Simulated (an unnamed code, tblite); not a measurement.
# The cluster Mo3N3: competing shapes, part 2 of 2

Aim: relax the candidate shapes of the cluster Mo3N3 that a cheap search turned up, and see how the levels of theory order them.

unnamed code, Gaussian basis; relaxed with PBE0-D4/def2-SVP, doublet. Earlier steps stand in the parts before.

## Step 7: Candidate A, PBE0-D4/def2-TZVP

start.molden holds the orbitals of an earlier run on this state, given as this run's starting guess.

Contents of in.yaml:

```yaml
crystal:
  periodic: [false, false, false]
  atoms:
    - {symbol: Mo, position_ang: [0.317477, -0.330185, 2.593839]}
    - {symbol: Mo, position_ang: [-1.558560, 0.106933, 1.466129]}
    - {symbol: Mo, position_ang: [0.129969, 0.384552, -0.021892]}
    - {symbol: N, position_ang: [-0.222917, -0.166028, -3.137381]}
    - {symbol: N, position_ang: [-0.108965, 0.074804, -2.040237]}
    - {symbol: N, position_ang: [1.442995, -0.070066, 1.139533]}
basis:
  gaussian: {orbitals: def2-TZVP, initial_orbitals: start.molden}
magnetization: {spin_polarized: true, initial_magnetization: 1}
hamiltonian: {xc: pbe0, dispersion: d4}
scf: {omitted_lower_state_checks: [starts]}
output: {orbitals: {seedname: orbitals}}
```

The run is started by

```bash
$ dft run in.yaml --threads 4 --pin off --events-out ev --progress --plain --max-ram 4787MiB
```

The log of the run, shortened:

```text
Functional definition: PBE0
  name "PBE0"
  cite "Adamo & Barone, J. Chem. Phys. 110, 6158 (1999) doi:10.1063/1.478522"
  cite "Perdew, Burke & Ernzerhof, Phys. Rev. Lett. 77, 3865 (1996) doi:10.1103/PhysRevLett.77.3865"
  parent pbe
[...]
1599 factors; their error is unknown
[...]
mean field -10032.52504051 eV, -368.6884949489 hartree, gradient 1.3e-5 eV, S^2 2.399412; 0 other end points of the search recorded, 0 dependent functions left out
reference -10032.52508096 eV, -368.6884964354 hartree; 32, 31 occupied and 181, 182 virtual orbitals, 1599 factors
Total energy: -10032.80892215 eV, -368.6989274070 hartree
Checks for a lower state left out: starts
```

Wall time 18 s (4 threads of Arm Neoverse V1, shared host); peak memory 0.91 GiB.

From the report: HOMO -4.48 eV, LUMO -2.35 eV (over both spins); ⟨S²⟩ 2.399 (pure: 0.75). Doubts: spin contamination.

## Step 8: Candidate A, PBE-D4/def2-TZVP

in.yaml: that of step 7 with these lines changed.

```diff
@@ -12,4 +12,4 @@
 magnetization: {spin_polarized: true, initial_magnetization: 1}
-hamiltonian: {xc: pbe0, dispersion: d4}
+hamiltonian: {xc: pbe, dispersion: d4}
 scf: {omitted_lower_state_checks: [starts]}
-output: {orbitals: {seedname: orbitals}}
+output: {forces: true, orbitals: {seedname: orbitals}}
```

Launched as before.

The log of the run, shortened:

```text
Functional definition: PBE
  name "PBE"
  cite "Perdew, Burke & Ernzerhof, Phys. Rev. Lett. 77, 3865 (1996) doi:10.1103/PhysRevLett.77.3865"
  parent pbe
[...]
1389 factors; their error is unknown
[...]
mean field -10037.96573893 eV, -368.8884369280 hartree, gradient 2.8e-6 eV, S^2 1.266363; 0 other end points of the search recorded, 0 dependent functions left out
[...]
reference -10037.96579158 eV, -368.8884388629 hartree; 32, 31 occupied and 181, 182 virtual orbitals, 1389 factors
Total energy: -10038.29690655 eV, -368.9006071138 hartree
Atom 0 at     0.317477    -0.330185     2.593839 Å, force    -0.528337     0.091723    -0.181919 eV/Å
Atom 1 at    -1.558560     0.106933     1.466129 Å, force     1.131768    -0.142089     0.121351 eV/Å
Atom 2 at     0.129969     0.384552    -0.021892 Å, force    -1.023297     0.399640    -0.767361 eV/Å
Atom 3 at    -0.222917    -0.166028    -3.137381 Å, force    -0.062804    -0.105379    -0.706091 eV/Å
Atom 4 at    -0.108965     0.074804    -2.040237 Å, force     0.081574     0.053918     0.789576 eV/Å
Atom 5 at     1.442995    -0.070066     1.139533 Å, force     0.401096    -0.297813     0.744444 eV/Å
Dipole moment:    -0.376840     0.010231     0.668338 e Å
Checks for a lower state left out: starts
```

Run time: 9.5 s. Hardware: 4 threads of Arm Neoverse V1, shared host.

Report: HOMO -3.64 eV, LUMO -3.14 eV (over both spins); ⟨S²⟩ 1.266 (pure: 0.75). Doubts: spin contamination.

## Step 9: Candidate A, r2SCAN-D4/def2-TZVP

in.yaml: that of step 8 with these lines changed.

```diff
@@ -12,4 +12,4 @@
 magnetization: {spin_polarized: true, initial_magnetization: 1}
-hamiltonian: {xc: pbe, dispersion: d4}
+hamiltonian: {xc: r2scan, dispersion: d4}
 scf: {omitted_lower_state_checks: [starts]}
-output: {forces: true, orbitals: {seedname: orbitals}}
+output: {orbitals: {seedname: orbitals}}
```

Launched as before.

The log of the run:

```text
Functional definition: r2SCAN
  name "r2SCAN"
  cite "Furness, Kaplan, Ning, Perdew & Sun, J. Phys. Chem. Lett. 11, 8208 (2020) doi:10.1021/acs.jpclett.0c02405"
  cite "Furness, Kaplan, Ning, Perdew & Sun, J. Phys. Chem. Lett. 11, 9248 (2020) doi:10.1021/acs.jpclett.0c03077"
  parent r2scan
  parameter k0 = 0.174
  parameter k1 = 0.065
  parameter a1 = 4.9479
  exchange = r2scan_x(k0 = k0, k1 = k1, a1 = a1)
  correlation = r2scan_c
these checks for a lower state are left out or cut short: starts
1389 factors; their error is unknown
mean field evaluation 1: about -10039.9983 eV, gradient 4.3e0 eV
mean field evaluation 2: about -10040.1254 eV, gradient 2.2e-1 eV
mean field evaluation 4: about -10040.1186 eV, gradient 5.1e-2 eV
mean field evaluation 8: about -10040.1186 eV, gradient 2.1e-5 eV
mean field -10040.11860099 eV, -368.9675531497 hartree, gradient 2.2e-5 eV, S^2 2.098493; 0 other end points of the search recorded, 0 dependent functions left out
reference -10040.11863376 eV, -368.9675543538 hartree; 32, 31 occupied and 181, 182 virtual orbitals, 1389 factors
Total energy: -10040.18805110 eV, -368.9701053942 hartree
Checks for a lower state left out: starts
```

Run time: 20 s. Hardware: 4 threads of Arm Neoverse V1, shared host.

Report: HOMO -3.80 eV, LUMO -3.03 eV (over both spins); ⟨S²⟩ 2.098 (pure: 0.75). Doubts: spin contamination.

## Step 10: Candidate A, PBE-QIDH/def2-TZVP

in.yaml: that of step 9 with these lines changed.

```diff
@@ -12,4 +12,3 @@
 magnetization: {spin_polarized: true, initial_magnetization: 1}
-hamiltonian: {xc: r2scan, dispersion: d4}
+hamiltonian: {xc: {name: PBE-QIDH}}
 scf: {omitted_lower_state_checks: [starts]}
-output: {orbitals: {seedname: orbitals}}
```

Launched as before.

The log of the run, shortened:

```text
Functional definition: PBE-QIDH
  name "PBE-QIDH"
  cite "Brémond, Sancho-García, Pérez-Jiménez & Adamo, J. Chem. Phys. 141, 031101 (2014) doi:10.1063/1.4890314"
  cite "Perdew, Burke & Ernzerhof, Phys. Rev. Lett. 77, 3865 (1996) doi:10.1103/PhysRevLett.77.3865"
[...]
1673 factors; integrals over basis functions are off by at most 8.5e-4 eV
[...]
mean field -10003.77746938 eV, -367.6320411959 hartree, gradient 2.2e-6 eV, S^2 4.378475; 0 other end points of the search recorded, 0 dependent functions left out
3 core orbitals not correlated: weight in the atoms' cores, before any rotation towards them, 1.000 or more for the frozen orbitals, at most 0.000 for the correlated occupied ones
reference -10003.77748633 eV, -367.6320418187 hartree; 29, 28 occupied and 181, 182 virtual orbitals, 1673 factors
second order -59.30251147 eV of doubles, -0.00000000 eV of singles
Total energy: -10023.54499015 eV, -368.3584841853 hartree
Checks for a lower state left out: starts
```

It took 23 s on 4 threads of Arm Neoverse V1, shared host; peak memory 0.85 GiB.

Report: ⟨S²⟩ 4.378 (pure: 0.75). Doubts: spin contamination.

## Step 11: Candidate A, LDA/def2-TZVP

in.yaml: that of step 10 with these lines changed.

```diff
@@ -12,3 +12,4 @@
 magnetization: {spin_polarized: true, initial_magnetization: 1}
-hamiltonian: {xc: {name: PBE-QIDH}}
+hamiltonian: {xc: lda}
 scf: {omitted_lower_state_checks: [starts]}
+output: {orbitals: {seedname: orbitals}}
```

The command is unchanged.

The log of the run:

```text
Functional definition: SPW92
  name "SPW92"
  cite "Dirac, Proc. Camb. Phil. Soc. 26, 376 (1930) doi:10.1017/S0305004100016108"
  cite "Slater, Phys. Rev. 81, 385 (1951) doi:10.1103/PhysRev.81.385"
  cite "Perdew & Wang, Phys. Rev. B 45, 13244 (1992) doi:10.1103/PhysRevB.45.13244"
  exchange = slater_x
  correlation = pw_c
these checks for a lower state are left out or cut short: starts
1389 factors; their error is unknown
mean field evaluation 1: about -9994.7737 eV, gradient 2.5e1 eV
mean field evaluation 2: about -9995.4493 eV, gradient 1.6e0 eV
mean field evaluation 4: about -9995.7906 eV, gradient 3.0e-1 eV
mean field evaluation 8: about -9995.7826 eV, gradient 3.2e-3 eV
mean field evaluation 16: about -9995.7826 eV, gradient 8.5e-5 eV
mean field -9995.78255237 eV, -367.3382334149 hartree, gradient 4.4e-6 eV, S^2 0.858439; 0 other end points of the search recorded, 0 dependent functions left out
reference -9995.78260142 eV, -367.3382352173 hartree; 32, 31 occupied and 181, 182 virtual orbitals, 1389 factors
Total energy: -9995.78260142 eV, -367.3382352173 hartree
Checks for a lower state left out: starts
```

Wall time 4.4 s (4 threads of Arm Neoverse V1, shared host).

From the report: HOMO -3.88 eV, LUMO -3.44 eV (over both spins); ⟨S²⟩ 0.858 (pure: 0.75).

## Step 12: Candidate A, CCSD(T)/def2-SVP

in.yaml: that of step 11 with these lines changed.

```diff
@@ -10,6 +10,6 @@
 basis:
-  gaussian: {orbitals: def2-TZVP, initial_orbitals: start.molden}
+  gaussian: {orbitals: def2-SVP, initial_orbitals: start.molden}
 magnetization: {spin_polarized: true, initial_magnetization: 1}
-hamiltonian: {xc: lda}
-scf: {omitted_lower_state_checks: [starts]}
+correlation: {method: ccsd_t}
+scf: {omitted_lower_state_checks: [starts, cluster_reference]}
 output: {orbitals: {seedname: orbitals}}
```

Launched as before.

The log of the run, shortened:

```text
Functional definition: HF
  name "HF"
  cite "Fock, Z. Phys. 61, 126 (1930) doi:10.1007/BF01340294"
  parent pbe
[...]
1407 factors; integrals over basis functions are off by at most 1.2e-3 eV
[...]
mean field -9950.36772803 eV, -365.6692694037 hartree, gradient 5.8e-6 eV, S^2 5.787563; 0 other end points of the search recorded, 0 dependent functions left out
3 core orbitals not correlated: weight in the atoms' cores, before any rotation towards them, 1.000 or more for the frozen orbitals, at most 0.000 for the correlated occupied ones
reference -9950.36772803 eV, -365.6692694037 hartree; 29, 28 occupied and 103, 104 virtual orbitals, 1407 factors
second order -38.37406477 eV of doubles, -0.00000000 eV of singles
cycle   1  -34.37517316 eV  change     4.0e0 eV  update   3.8e-1
[...]
cycle  31  -39.17530401 eV  change    3.1e-5 eV  update   2.0e-5
perturbative correction -2.81103994 eV, -0.1033038124 hartree
WARN: the results are in doubt because among natural orbitals full CI differs from the method by -0.085 eV
Total energy: -9992.35407198 eV, -367.2122390845 hartree
In doubt: among natural orbitals full CI differs from the method by -0.085 eV
Checks for a lower state left out: starts, cluster_reference
```

Wall time 8.2 min (4 threads of Arm Neoverse V1, shared host); peak memory 3.9 GiB.

Hartree-Fock HOMO -6.27 eV, LUMO -0.26 eV (over both spins); ⟨S²⟩ 5.788 (pure: 0.75); T1 0.085. Doubts: state flagged by the program, large T1 diagnostic, spin contamination.

## Step 13: Candidate C, GFN1-xTB

Tight binding, by tblite at 300 K electronic temperature and without a spin-polarisation term:

```python
tblite.interface.Calculator('GFN1-xTB', numbers, positions, charge=0, uhf=1).singlepoint()
```

Energy -425.2329 eV.

## Step 14: Candidate C, PBE0-D4/def2-TZVP

Contents of in.yaml:

```yaml
crystal:
  periodic: [false, false, false]
  atoms:
    - {symbol: Mo, position_ang: [0.137522, 1.538245, -0.684853]}
    - {symbol: Mo, position_ang: [0.716555, -0.251515, 1.317890]}
    - {symbol: Mo, position_ang: [-1.326890, 0.014879, -0.322601]}
    - {symbol: N, position_ang: [0.368715, -0.360618, -1.472337]}
    - {symbol: N, position_ang: [1.106384, -0.700004, -0.466839]}
    - {symbol: N, position_ang: [-1.002276, -0.240998, 1.628741]}
basis:
  gaussian: {orbitals: def2-TZVP, initial_orbitals: start.molden}
magnetization: {spin_polarized: true, initial_magnetization: 1}
hamiltonian: {xc: pbe0, dispersion: d4}
scf: {omitted_lower_state_checks: [starts]}
output: {orbitals: {seedname: orbitals}}
```

The command is unchanged.

The log of the run, shortened:

```text
Functional definition: PBE0
  name "PBE0"
  cite "Adamo & Barone, J. Chem. Phys. 110, 6158 (1999) doi:10.1063/1.478522"
  cite "Perdew, Burke & Ernzerhof, Phys. Rev. Lett. 77, 3865 (1996) doi:10.1103/PhysRevLett.77.3865"
  parent pbe
[...]
1599 factors; their error is unknown
[...]
mean field -10031.17999161 eV, -368.6390653138 hartree, gradient 6.3e-6 eV, S^2 1.883196; 0 other end points of the search recorded, 0 dependent functions left out
reference -10031.18003085 eV, -368.6390667558 hartree; 32, 31 occupied and 181, 182 virtual orbitals, 1599 factors
Total energy: -10031.50304781 eV, -368.6509374102 hartree
Checks for a lower state left out: starts
```

It took 32 s on 4 threads of Arm Neoverse V1, shared host; peak memory 1.3 GiB.

From the report: HOMO -4.69 eV, LUMO -2.52 eV (over both spins); ⟨S²⟩ 1.883 (pure: 0.75). Doubts: spin contamination.

## Step 15: Candidate C, PBE-D4/def2-TZVP

in.yaml: that of step 14 with these lines changed.

```diff
@@ -12,4 +12,4 @@
 magnetization: {spin_polarized: true, initial_magnetization: 1}
-hamiltonian: {xc: pbe0, dispersion: d4}
+hamiltonian: {xc: pbe, dispersion: d4}
 scf: {omitted_lower_state_checks: [starts]}
-output: {orbitals: {seedname: orbitals}}
+output: {forces: true, orbitals: {seedname: orbitals}}
```

Same command.

The log of the run, shortened:

```text
Functional definition: PBE
  name "PBE"
  cite "Perdew, Burke & Ernzerhof, Phys. Rev. Lett. 77, 3865 (1996) doi:10.1103/PhysRevLett.77.3865"
  parent pbe
[...]
1389 factors; their error is unknown
[...]
mean field -10036.59881720 eV, -368.8382034812 hartree, gradient 8.5e-6 eV, S^2 1.220158; 0 other end points of the search recorded, 0 dependent functions left out
[...]
reference -10036.59886802 eV, -368.8382053487 hartree; 32, 31 occupied and 181, 182 virtual orbitals, 1389 factors
Total energy: -10036.98271308 eV, -368.8523113946 hartree
Atom 0 at     0.137522     1.538245    -0.684853 Å, force    -0.142367    -0.010168     0.277183 eV/Å
Atom 1 at     0.716555    -0.251515     1.317890 Å, force     0.481745     0.102251     0.107951 eV/Å
Atom 2 at    -1.326890     0.014879    -0.322601 Å, force     0.063565     0.343872     0.026863 eV/Å
Atom 3 at     0.368715    -0.360618    -1.472337 Å, force    -0.275613    -0.412159    -0.618924 eV/Å
Atom 4 at     1.106384    -0.700004    -0.466839 Å, force     0.878364    -0.047321    -0.272502 eV/Å
Atom 5 at    -1.002276    -0.240998     1.628741 Å, force    -1.005693     0.023526     0.479429 eV/Å
Dipole moment:     0.162057     0.370548    -0.081198 e Å
Checks for a lower state left out: starts
```

Wall time 21 s (4 threads of Arm Neoverse V1, shared host); peak memory 0.71 GiB.

Report: HOMO -3.65 eV, LUMO -3.30 eV (over both spins); ⟨S²⟩ 1.220 (pure: 0.75). Doubts: spin contamination.

## Step 16: Candidate C, r2SCAN-D4/def2-TZVP

in.yaml: that of step 15 with these lines changed.

```diff
@@ -12,4 +12,4 @@
 magnetization: {spin_polarized: true, initial_magnetization: 1}
-hamiltonian: {xc: pbe, dispersion: d4}
+hamiltonian: {xc: r2scan, dispersion: d4}
 scf: {omitted_lower_state_checks: [starts]}
-output: {forces: true, orbitals: {seedname: orbitals}}
+output: {orbitals: {seedname: orbitals}}
```

Same command.

The log of the run, shortened:

```text
Functional definition: r2SCAN
  name "r2SCAN"
  cite "Furness, Kaplan, Ning, Perdew & Sun, J. Phys. Chem. Lett. 11, 8208 (2020) doi:10.1021/acs.jpclett.0c02405"
  cite "Furness, Kaplan, Ning, Perdew & Sun, J. Phys. Chem. Lett. 11, 9248 (2020) doi:10.1021/acs.jpclett.0c03077"
  parent r2scan
[...]
1389 factors; their error is unknown
[...]
mean field -10038.79728072 eV, -368.9189955253 hartree, gradient 8.2e-6 eV, S^2 1.742539; 0 other end points of the search recorded, 0 dependent functions left out
reference -10038.79731737 eV, -368.9189968720 hartree; 32, 31 occupied and 181, 182 virtual orbitals, 1389 factors
Total energy: -10038.87188154 eV, -368.9217370550 hartree
Checks for a lower state left out: starts
```

It took 54 s on 4 threads of Arm Neoverse V1, shared host; peak memory 0.83 GiB.

From the report: HOMO -3.94 eV, LUMO -3.23 eV (over both spins); ⟨S²⟩ 1.743 (pure: 0.75). Doubts: spin contamination.

## Step 17: Candidate C, PBE-QIDH/def2-TZVP

in.yaml: that of step 16 with these lines changed.

```diff
@@ -12,4 +12,3 @@
 magnetization: {spin_polarized: true, initial_magnetization: 1}
-hamiltonian: {xc: r2scan, dispersion: d4}
+hamiltonian: {xc: {name: PBE-QIDH}}
 scf: {omitted_lower_state_checks: [starts]}
-output: {orbitals: {seedname: orbitals}}
```

Launched as before.

The log of the run, shortened:

```text
Functional definition: PBE-QIDH
  name "PBE-QIDH"
  cite "Brémond, Sancho-García, Pérez-Jiménez & Adamo, J. Chem. Phys. 141, 031101 (2014) doi:10.1063/1.4890314"
  cite "Perdew, Burke & Ernzerhof, Phys. Rev. Lett. 77, 3865 (1996) doi:10.1103/PhysRevLett.77.3865"
[...]
1671 factors; integrals over basis functions are off by at most 1.1e-3 eV
[...]
mean field -10001.71339090 eV, -367.5561877107 hartree, gradient 3.7e-6 eV, S^2 3.629250; 0 other end points of the search recorded, 0 dependent functions left out
3 core orbitals not correlated: weight in the atoms' cores, before any rotation towards them, 1.000 or more for the frozen orbitals, at most 0.000 for the correlated occupied ones
reference -10001.71340745 eV, -367.5561883189 hartree; 29, 28 occupied and 181, 182 virtual orbitals, 1671 factors
second order -63.05988350 eV of doubles, -0.00000000 eV of singles
Total energy: -10022.73336862 eV, -368.3286576439 hartree
Checks for a lower state left out: starts
```

Wall time 34 s (4 threads of Arm Neoverse V1, shared host); peak memory 0.92 GiB.

Report: ⟨S²⟩ 3.629 (pure: 0.75). Doubts: spin contamination.

## Step 18: Candidate C, LDA/def2-TZVP

in.yaml: that of step 17 with these lines changed.

```diff
@@ -12,3 +12,4 @@
 magnetization: {spin_polarized: true, initial_magnetization: 1}
-hamiltonian: {xc: {name: PBE-QIDH}}
+hamiltonian: {xc: lda}
 scf: {omitted_lower_state_checks: [starts]}
+output: {orbitals: {seedname: orbitals}}
```

The command is unchanged.

The log of the run:

```text
Functional definition: SPW92
  name "SPW92"
  cite "Dirac, Proc. Camb. Phil. Soc. 26, 376 (1930) doi:10.1017/S0305004100016108"
  cite "Slater, Phys. Rev. 81, 385 (1951) doi:10.1103/PhysRev.81.385"
  cite "Perdew & Wang, Phys. Rev. B 45, 13244 (1992) doi:10.1103/PhysRevB.45.13244"
  exchange = slater_x
  correlation = pw_c
these checks for a lower state are left out or cut short: starts
1389 factors; their error is unknown
mean field evaluation 1: about -9993.9882 eV, gradient 2.5e1 eV
mean field evaluation 2: about -9994.6022 eV, gradient 1.4e0 eV
mean field evaluation 4: about -9994.8063 eV, gradient 1.5e-1 eV
mean field evaluation 8: about -9994.7906 eV, gradient 1.6e-3 eV
mean field evaluation 16: about -9994.7906 eV, gradient 1.0e-5 eV
mean field -9994.79058076 eV, -367.3017791305 hartree, gradient 1.0e-5 eV, S^2 0.954145; 0 other end points of the search recorded, 0 dependent functions left out
reference -9994.79062843 eV, -367.3017808825 hartree; 32, 31 occupied and 181, 182 virtual orbitals, 1389 factors
Total energy: -9994.79062843 eV, -367.3017808825 hartree
Checks for a lower state left out: starts
```

It took 9.5 s on 4 threads of Arm Neoverse V1, shared host; peak memory 0.69 GiB.

HOMO -3.72 eV, LUMO -3.56 eV (over both spins); ⟨S²⟩ 0.954 (pure: 0.75). Doubts: spin contamination.

## Step 19: Candidate C, CCSD(T)/def2-SVP

in.yaml: that of step 18 with these lines changed.

```diff
@@ -10,6 +10,6 @@
 basis:
-  gaussian: {orbitals: def2-TZVP, initial_orbitals: start.molden}
+  gaussian: {orbitals: def2-SVP, initial_orbitals: start.molden}
 magnetization: {spin_polarized: true, initial_magnetization: 1}
-hamiltonian: {xc: lda}
-scf: {omitted_lower_state_checks: [starts]}
+correlation: {method: ccsd_t}
+scf: {omitted_lower_state_checks: [starts, cluster_reference]}
 output: {orbitals: {seedname: orbitals}}
```

The command is unchanged.

The log of the run, shortened:

```text
Functional definition: HF
  name "HF"
  cite "Fock, Z. Phys. 61, 126 (1930) doi:10.1007/BF01340294"
  parent pbe
[...]
1407 factors; integrals over basis functions are off by at most 1.0e-3 eV
[...]
mean field -9947.11173180 eV, -365.5496137492 hartree, gradient 2.9e-6 eV, S^2 5.008635; 0 other end points of the search recorded, 0 dependent functions left out
3 core orbitals not correlated: weight in the atoms' cores, before any rotation towards them, 1.000 or more for the frozen orbitals, at most 0.000 for the correlated occupied ones
reference -9947.11173180 eV, -365.5496137492 hartree; 29, 28 occupied and 103, 104 virtual orbitals, 1407 factors
second order -41.47680025 eV of doubles, -0.00000000 eV of singles
cycle   1  -35.47434726 eV  change     6.0e0 eV  update   4.4e-1
[...]
cycle  34  -40.85248417 eV  change    1.4e-5 eV  update   2.8e-5
perturbative correction -3.24422461 eV, -0.1192230555 hartree
Total energy: -9991.20844058 eV, -367.1701379071 hartree
Checks for a lower state left out: starts, cluster_reference
```

Wall time 8.8 min (4 threads of Arm Neoverse V1, shared host); peak memory 4 GiB.

Report: Hartree-Fock HOMO -6.88 eV, LUMO -0.38 eV (over both spins); ⟨S²⟩ 5.009 (pure: 0.75); T1 0.095. Doubts: large T1 diagnostic, spin contamination.

## Step 20: A against B

The energies of B at these levels come from its own runs, whose logs aren't repeated here.

| level | A above B (eV) | time |
| --- | --- | --- |
| GFN1-xTB | -0.880 | – |
| LDA/def2-TZVP† | -0.851 | 14 s |
| PBE-D4/def2-TZVP† | -0.485 | 19 s |
| r2SCAN-D4/def2-TZVP† | +0.135 | 67 s |
| PBE0-D4/def2-TZVP† | +0.123 | 51 s |
| PBE-QIDH/def2-TZVP† | +0.719 | 51 s |

Times add the two runs. † marks a level with a doubtful state (flagged, unstable, out of aufbau order, or strongly spin-contaminated); such levels are left out of the summary.

## Step 21: C against B

The energies of B at these levels come from its own runs, whose logs aren't repeated here.

| level | C above B (eV) | time |
| --- | --- | --- |
| GFN1-xTB | +3.434 | – |
| LDA/def2-TZVP† | +0.141 | 20 s |
| PBE-D4/def2-TZVP† | +0.829 | 30 s |
| r2SCAN-D4/def2-TZVP† | +1.451 | 1.7 min |
| PBE0-D4/def2-TZVP† | +1.429 | 65 s |
| PBE-QIDH/def2-TZVP† | +1.530 | 62 s |

Times add the two runs. † marks a level with a doubtful state (flagged, unstable, out of aufbau order, or strongly spin-contaminated); such levels are left out of the summary.

## Step 22: Summary of results

The summary covers parts 1 to 2.

| quantity | value |
| --- | --- |
| A above B | no level free of doubt |
| C above B | no level free of doubt |

What this shows: Every level beyond tight binding has a doubtful state for A or B, so their order isn't settled. Every level beyond tight binding has a doubtful state for C or B, so their order isn't settled. A random search of this size may have missed the true lowest shape. Only doublets are compared; another spin may lie lower and prefer another shape.
